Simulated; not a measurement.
Molecular dynamics of RbLaSiC$_{4}$N$_{8}$

Input file:

```yaml
crystal:
  lattice:
    - [8.621818, 0.0, 0.0]
    - [0.0, 8.621818, 0.0]
    - [0.0, 0.0, 6.948076]
  atoms:
    - { symbol: Rb, position: [0.0, 0.0, 0.5] }
    - { symbol: La, position: [0.0, 0.5, 0.25] }
    - { symbol: Si, position: [0.5, 0.0, 0.25] }
    - { symbol: C, position: [0.778382, 0.308673, 0.632466] }
    - { symbol: C, position: [0.308673, 0.221618, 0.367534] }
    - { symbol: C, position: [0.191327, 0.278382, 0.867534] }
    - { symbol: C, position: [0.721618, 0.191327, 0.132466] }
    - { symbol: "N", position: [0.762938, 0.663138, 0.332294] }
    - { symbol: "N", position: [0.381746, 0.097726, 0.40963] }
    - { symbol: "N", position: [0.597726, 0.118254, 0.09037] }
    - { symbol: "N", position: [0.902274, 0.381746, 0.59037] }
    - { symbol: "N", position: [0.836862, 0.262938, 0.167706] }
    - { symbol: "N", position: [0.163138, 0.737062, 0.167706] }
    - { symbol: "N", position: [0.118254, 0.402274, 0.90963] }
    - { symbol: "N", position: [0.237062, 0.336862, 0.332294] }
    - { symbol: Rb, position: [0.5, 0.5, 0.0] }
    - { symbol: La, position: [0.5, 0.0, 0.75] }
    - { symbol: Si, position: [0.0, 0.5, 0.75] }
    - { symbol: C, position: [0.278382, 0.808673, 0.132466] }
    - { symbol: C, position: [0.808673, 0.721618, 0.867534] }
    - { symbol: C, position: [0.691327, 0.778382, 0.367534] }
    - { symbol: C, position: [0.221618, 0.691327, 0.632466] }
    - { symbol: "N", position: [0.262938, 0.163138, 0.832294] }
    - { symbol: "N", position: [0.881746, 0.597726, 0.90963] }
    - { symbol: "N", position: [0.097726, 0.618254, 0.59037] }
    - { symbol: "N", position: [0.402274, 0.881746, 0.09037] }
    - { symbol: "N", position: [0.336862, 0.762938, 0.667706] }
    - { symbol: "N", position: [0.663138, 0.237062, 0.667706] }
    - { symbol: "N", position: [0.618254, 0.902274, 0.40963] }
    - { symbol: "N", position: [0.737062, 0.836862, 0.832294] }
basis:
  ecutwfc: 420.0
kpoints:
  mp_grid: { grid: [1, 1, 2] }
hamiltonian:
  xc: pbesol
scf:
  occupations: { method: fermi_dirac, width: 0.05 }
  lower_state_search: "off"
md:
  timestep: 1
  n_steps: 70
  ensemble: nvt_nose_hoover
  temperature: 1200.0
  initial_velocities: maxwell_boltzmann
  seed: 937200
  nose_hoover: { tau: 50.0, chain_length: 1 }
```

Command:

```bash
$ dft run input.yaml --threads 1 --pin off --max-ram 3072MiB --backend cpu --events-out ev --progress --plain --runs-dir out
```

It starts from an unrelaxed structure (largest force component 0.20 eV/Å).

Output, in part (step lines):

```
md step     0: t =     0.00 fs  T =  1200.0 K  F+E_penalty+E_count = -28044.75811803 eV  E_kin = 4.498248 eV  conserved = -28040.25987007 eV  (10 SCF iters)
md step     1: t =     1.00 fs  T =  1176.9 K  F+E_penalty+E_count = -28044.67032735 eV  E_kin = 4.411484 eV  conserved = -28040.25885155 eV  (9 SCF iters)
md step     2: t =     2.00 fs  T =  1111.7 K  F+E_penalty+E_count = -28044.42058727 eV  E_kin = 4.167264 eV  conserved = -28040.25342057 eV  (9 SCF iters)
md step     3: t =     3.00 fs  T =  1027.0 K  F+E_penalty+E_count = -28044.09541396 eV  E_kin = 3.849634 eV  conserved = -28040.24619955 eV  (9 SCF iters)
md step     4: t =     4.00 fs  T =   950.9 K  F+E_penalty+E_count = -28043.80548780 eV  E_kin = 3.564618 eV  conserved = -28040.24201041 eV  (9 SCF iters)
md step     5: t =     5.00 fs  T =   900.0 K  F+E_penalty+E_count = -28043.61468885 eV  E_kin = 3.373686 eV  conserved = -28040.24338781 eV  (6 SCF iters)
md step     6: t =     6.00 fs  T =   869.8 K  F+E_penalty+E_count = -28043.50413428 eV  E_kin = 3.260667 eV  conserved = -28040.24770110 eV  (6 SCF iters)
md step     7: t =     7.00 fs  T =   844.7 K  F+E_penalty+E_count = -28043.40996213 eV  E_kin = 3.166383 eV  conserved = -28040.25031025 eV  (5 SCF iters)
md step     8: t =     8.00 fs  T =   814.1 K  F+E_penalty+E_count = -28043.29103916 eV  E_kin = 3.051527 eV  conserved = -28040.24939617 eV  (5 SCF iters)
md step     9: t =     9.00 fs  T =   780.2 K  F+E_penalty+E_count = -28043.15778182 eV  E_kin = 2.924723 eV  conserved = -28040.24674162 eV  (5 SCF iters)
md step    10: t =    10.00 fs  T =   752.6 K  F+E_penalty+E_count = -28043.04798863 eV  E_kin = 2.821084 eV  conserved = -28040.24504255 eV  (10 SCF iters)
md step    11: t =    11.00 fs  T =   737.6 K  F+E_penalty+E_count = -28042.98698569 eV  E_kin = 2.764876 eV  conserved = -28040.24541097 eV  (5 SCF iters)
md step    12: t =    12.00 fs  T =   734.0 K  F+E_penalty+E_count = -28042.96936102 eV  E_kin = 2.751508 eV  conserved = -28040.24710202 eV  (5 SCF iters)
md step    13: t =    13.00 fs  T =   735.1 K  F+E_penalty+E_count = -28042.96837375 eV  E_kin = 2.755656 eV  conserved = -28040.24875938 eV  (5 SCF iters)
md step    14: t =    14.00 fs  T =   733.7 K  F+E_penalty+E_count = -28042.95619898 eV  E_kin = 2.750411 eV  conserved = -28040.24947426 eV  (5 SCF iters)
md step    15: t =    15.00 fs  T =   726.2 K  F+E_penalty+E_count = -28042.91899754 eV  E_kin = 2.722166 eV  conserved = -28040.24896779 eV  (5 SCF iters)
md step    16: t =    16.00 fs  T =   714.0 K  F+E_penalty+E_count = -28042.86262415 eV  E_kin = 2.676601 eV  conserved = -28040.24734737 eV  (5 SCF iters)
md step    17: t =    17.00 fs  T =   703.7 K  F+E_penalty+E_count = -28042.81148059 eV  E_kin = 2.637686 eV  conserved = -28040.24502410 eV  (5 SCF iters)
md step    18: t =    18.00 fs  T =   704.4 K  F+E_penalty+E_count = -28042.80154102 eV  E_kin = 2.640627 eV  conserved = -28040.24285513 eV  (4 SCF iters)
md step    19: t =    19.00 fs  T =   725.0 K  F+E_penalty+E_count = -28042.86614836 eV  E_kin = 2.717793 eV  conserved = -28040.24205334 eV  (4 SCF iters)
md step    20: t =    20.00 fs  T =   768.4 K  F+E_penalty+E_count = -28043.01693618 eV  E_kin = 2.880272 eV  conserved = -28040.24352769 eV  (9 SCF iters)
md step    21: t =    21.00 fs  T =   828.2 K  F+E_penalty+E_count = -28043.23002168 eV  E_kin = 3.104717 eV  conserved = -28040.24710290 eV  (5 SCF iters)
md step    22: t =    22.00 fs  T =   890.0 K  F+E_penalty+E_count = -28043.44889410 eV  E_kin = 3.336127 eV  conserved = -28040.25143234 eV  (5 SCF iters)
md step    23: t =    23.00 fs  T =   935.8 K  F+E_penalty+E_count = -28043.60525444 eV  E_kin = 3.507832 eV  conserved = -28040.25472044 eV  (5 SCF iters)
md step    24: t =    24.00 fs  T =   952.0 K  F+E_penalty+E_count = -28043.64707371 eV  E_kin = 3.568672 eV  conserved = -28040.25559521 eV  (5 SCF iters)
md step    25: t =    25.00 fs  T =   934.9 K  F+E_penalty+E_count = -28043.56030665 eV  E_kin = 3.504336 eV  conserved = -28040.25364198 eV  (5 SCF iters)
md step    26: t =    26.00 fs  T =   892.0 K  F+E_penalty+E_count = -28043.37522377 eV  E_kin = 3.343674 eV  conserved = -28040.24965814 eV  (5 SCF iters)
md step    27: t =    27.00 fs  T =   839.2 K  F+E_penalty+E_count = -28043.15332674 eV  E_kin = 3.145902 eV  conserved = -28040.24556753 eV  (4 SCF iters)
md step    28: t =    28.00 fs  T =   792.7 K  F+E_penalty+E_count = -28042.95723772 eV  E_kin = 2.971442 eV  conserved = -28040.24355798 eV  (5 SCF iters)
md step    29: t =    29.00 fs  T =   760.4 K  F+E_penalty+E_count = -28042.81764629 eV  E_kin = 2.850335 eV  conserved = -28040.24453241 eV  (5 SCF iters)
md step    30: t =    30.00 fs  T =   738.9 K  F+E_penalty+E_count = -28042.72029995 eV  E_kin = 2.769963 eV  conserved = -28040.24716440 eV  (9 SCF iters)
md step    31: t =    31.00 fs  T =   718.7 K  F+E_penalty+E_count = -28042.62613479 eV  E_kin = 2.694053 eV  conserved = -28040.24881133 eV  (5 SCF iters)
md step    32: t =    32.00 fs  T =   693.5 K  F+E_penalty+E_count = -28042.51066538 eV  E_kin = 2.599798 eV  conserved = -28040.24772719 eV  (5 SCF iters)
md step    33: t =    33.00 fs  T =   667.5 K  F+E_penalty+E_count = -28042.38986748 eV  E_kin = 2.502320 eV  conserved = -28040.24467017 eV  (5 SCF iters)
md step    34: t =    34.00 fs  T =   652.0 K  F+E_penalty+E_count = -28042.30883788 eV  E_kin = 2.444125 eV  conserved = -28040.24235785 eV  (5 SCF iters)
md step    35: t =    35.00 fs  T =   655.6 K  F+E_penalty+E_count = -28042.30157345 eV  E_kin = 2.457485 eV  conserved = -28040.24296309 eV  (5 SCF iters)
md step    36: t =    36.00 fs  T =   675.9 K  F+E_penalty+E_count = -28042.35838807 eV  E_kin = 2.533662 eV  conserved = -28040.24612215 eV  (5 SCF iters)
md step    37: t =    37.00 fs  T =   700.5 K  F+E_penalty+E_count = -28042.42996170 eV  E_kin = 2.625931 eV  conserved = -28040.24960972 eV  (5 SCF iters)
md step    38: t =    38.00 fs  T =   714.9 K  F+E_penalty+E_count = -28042.45980048 eV  E_kin = 2.679705 eV  conserved = -28040.25142602 eV  (5 SCF iters)
md step    39: t =    39.00 fs  T =   710.4 K  F+E_penalty+E_count = -28042.41558055 eV  E_kin = 2.662825 eV  conserved = -28040.25088172 eV  (5 SCF iters)
md step    40: t =    40.00 fs  T =   687.9 K  F+E_penalty+E_count = -28042.30178479 eV  E_kin = 2.578680 eV  conserved = -28040.24837827 eV  (9 SCF iters)
md step    41: t =    41.00 fs  T =   656.8 K  F+E_penalty+E_count = -28042.15486564 eV  E_kin = 2.462223 eV  conserved = -28040.24488612 eV  (5 SCF iters)
md step    42: t =    42.00 fs  T =   631.0 K  F+E_penalty+E_count = -28042.02821475 eV  E_kin = 2.365508 eV  conserved = -28040.24165197 eV  (5 SCF iters)
md step    43: t =    43.00 fs  T =   623.7 K  F+E_penalty+E_count = -28041.97203735 eV  E_kin = 2.337935 eV  conserved = -28040.23995215 eV  (5 SCF iters)
md step    44: t =    44.00 fs  T =   641.9 K  F+E_penalty+E_count = -28042.01286779 eV  E_kin = 2.406149 eV  conserved = -28040.24061565 eV  (4 SCF iters)
md step    45: t =    45.00 fs  T =   683.3 K  F+E_penalty+E_count = -28042.14050244 eV  E_kin = 2.561194 eV  conserved = -28040.24349322 eV  (5 SCF iters)
md step    46: t =    46.00 fs  T =   736.4 K  F+E_penalty+E_count = -28042.31027348 eV  E_kin = 2.760435 eV  conserved = -28040.24738464 eV  (5 SCF iters)
md step    47: t =    47.00 fs  T =   785.7 K  F+E_penalty+E_count = -28042.46166160 eV  E_kin = 2.945286 eV  conserved = -28040.25057303 eV  (6 SCF iters)
md step    48: t =    48.00 fs  T =   818.2 K  F+E_penalty+E_count = -28042.54513664 eV  E_kin = 3.067190 eV  conserved = -28040.25159958 eV  (5 SCF iters)
md step    49: t =    49.00 fs  T =   829.6 K  F+E_penalty+E_count = -28042.54486900 eV  E_kin = 3.109856 eV  conserved = -28040.24999123 eV  (5 SCF iters)
md step    50: t =    50.00 fs  T =   825.9 K  F+E_penalty+E_count = -28042.48548758 eV  E_kin = 3.095928 eV  conserved = -28040.24682456 eV  (9 SCF iters)
md step    51: t =    51.00 fs  T =   819.0 K  F+E_penalty+E_count = -28042.41470910 eV  E_kin = 3.070228 eV  conserved = -28040.24453336 eV  (5 SCF iters)
md step    52: t =    52.00 fs  T =   817.5 K  F+E_penalty+E_count = -28042.36637617 eV  E_kin = 3.064582 eV  conserved = -28040.24519384 eV  (5 SCF iters)
md step    53: t =    53.00 fs  T =   818.8 K  F+E_penalty+E_count = -28042.33013823 eV  E_kin = 3.069348 eV  conserved = -28040.24831213 eV  (5 SCF iters)
md step    54: t =    54.00 fs  T =   811.2 K  F+E_penalty+E_count = -28042.25925856 eV  E_kin = 3.040693 eV  conserved = -28040.25081608 eV  (5 SCF iters)
md step    55: t =    55.00 fs  T =   785.2 K  F+E_penalty+E_count = -28042.11616491 eV  E_kin = 2.943260 eV  conserved = -28040.24974050 eV  (6 SCF iters)
md step    56: t =    56.00 fs  T =   744.9 K  F+E_penalty+E_count = -28041.91671301 eV  E_kin = 2.792110 eV  conserved = -28040.24496794 eV  (5 SCF iters)
md step    57: t =    57.00 fs  T =   708.3 K  F+E_penalty+E_count = -28041.73216235 eV  E_kin = 2.655066 eV  conserved = -28040.23962788 eV  (5 SCF iters)
md step    58: t =    58.00 fs  T =   696.1 K  F+E_penalty+E_count = -28041.64267636 eV  E_kin = 2.609187 eV  conserved = -28040.23762983 eV  (5 SCF iters)
md step    59: t =    59.00 fs  T =   716.3 K  F+E_penalty+E_count = -28041.67871291 eV  E_kin = 2.685249 eV  conserved = -28040.24033471 eV  (5 SCF iters)
md step    60: t =    60.00 fs  T =   759.1 K  F+E_penalty+E_count = -28041.79871880 eV  E_kin = 2.845350 eV  conserved = -28040.24576380 eV  (10 SCF iters)
md step    61: t =    61.00 fs  T =   802.2 K  F+E_penalty+E_count = -28041.91646262 eV  E_kin = 3.007224 eV  conserved = -28040.25066659 eV  (5 SCF iters)
md step    62: t =    62.00 fs  T =   824.5 K  F+E_penalty+E_count = -28041.95021719 eV  E_kin = 3.090847 eV  conserved = -28040.25270237 eV  (6 SCF iters)
md step    63: t =    63.00 fs  T =   815.2 K  F+E_penalty+E_count = -28041.86081421 eV  E_kin = 3.055994 eV  conserved = -28040.25124929 eV  (5 SCF iters)
md step    64: t =    64.00 fs  T =   777.7 K  F+E_penalty+E_count = -28041.66370561 eV  E_kin = 2.915222 eV  conserved = -28040.24726608 eV  (5 SCF iters)
md step    65: t =    65.00 fs  T =   726.1 K  F+E_penalty+E_count = -28041.41556805 eV  E_kin = 2.721876 eV  conserved = -28040.24269500 eV  (5 SCF iters)
md step    66: t =    66.00 fs  T =   678.1 K  F+E_penalty+E_count = -28041.18461468 eV  E_kin = 2.541817 eV  conserved = -28040.23952304 eV  (5 SCF iters)
md step    67: t =    67.00 fs  T =   646.4 K  F+E_penalty+E_count = -28041.01939780 eV  E_kin = 2.423210 eV  conserved = -28040.23878930 eV  (5 SCF iters)
md step    68: t =    68.00 fs  T =   634.8 K  F+E_penalty+E_count = -28040.93170089 eV  E_kin = 2.379457 eV  conserved = -28040.24010209 eV  (5 SCF iters)
md step    69: t =    69.00 fs  T =   638.4 K  F+E_penalty+E_count = -28040.90125274 eV  E_kin = 2.392908 eV  conserved = -28040.24207122 eV  (5 SCF iters)
md step    70: t =    70.00 fs  T =   649.3 K  F+E_penalty+E_count = -28040.89626076 eV  E_kin = 2.433955 eV  conserved = -28040.24332697 eV  (9 SCF iters)
```

All steps were run. The conserved energy stayed within 0.74 meV per atom of its start (net change 0.55 meV per atom), so the integration is sound. The mean temperature of the second half is 39 % below the set value. A run of 0.07 ps of so small a system gives no equilibrium averages. Limits of this set-up: coarse k mesh.

Mean squared displacements from the first frame to the last, about the centre of mass: Rb 0.37 Å², La 0.03 Å², Si 0.02 Å², C 0.21 Å², N 0.22 Å².

Last frame:

```xyz
30
Lattice="8.6218 0.0000 0.0000 0.0000 8.6218 0.0000 0.0000 0.0000 6.9481" Properties=species:S:1:pos:R:3
Rb -0.402 0.197 3.654
La 0.024 4.369 1.742
Si 4.312 0.062 1.821
C 6.603 2.793 4.473
C 3.252 2.353 2.743
C 1.160 2.138 5.939
C 6.496 1.468 1.131
N 6.602 5.901 2.143
N 3.622 1.175 2.977
N 5.350 0.941 0.838
N 7.603 3.494 4.153
N 7.524 2.093 1.218
N 1.355 6.276 1.211
N 0.711 3.300 6.381
N 2.883 3.414 2.327
Rb 4.575 4.035 -0.603
La 4.265 -0.132 5.377
Si 0.088 4.452 5.144
C 2.269 7.067 1.022
C 7.112 6.445 5.819
C 5.756 6.714 2.482
C 2.290 5.468 4.407
N 1.404 0.985 5.735
N 7.715 5.470 6.300
N 1.111 5.178 4.075
N 3.217 7.993 0.707
N 3.148 6.160 4.811
N 5.608 2.233 4.856
N 5.091 7.755 2.925
N 6.529 7.454 5.587
```

Time of the run: 8.1 min on 1 thread of Arm Neoverse V1, with other jobs on the host, peak memory 0.85 GiB.
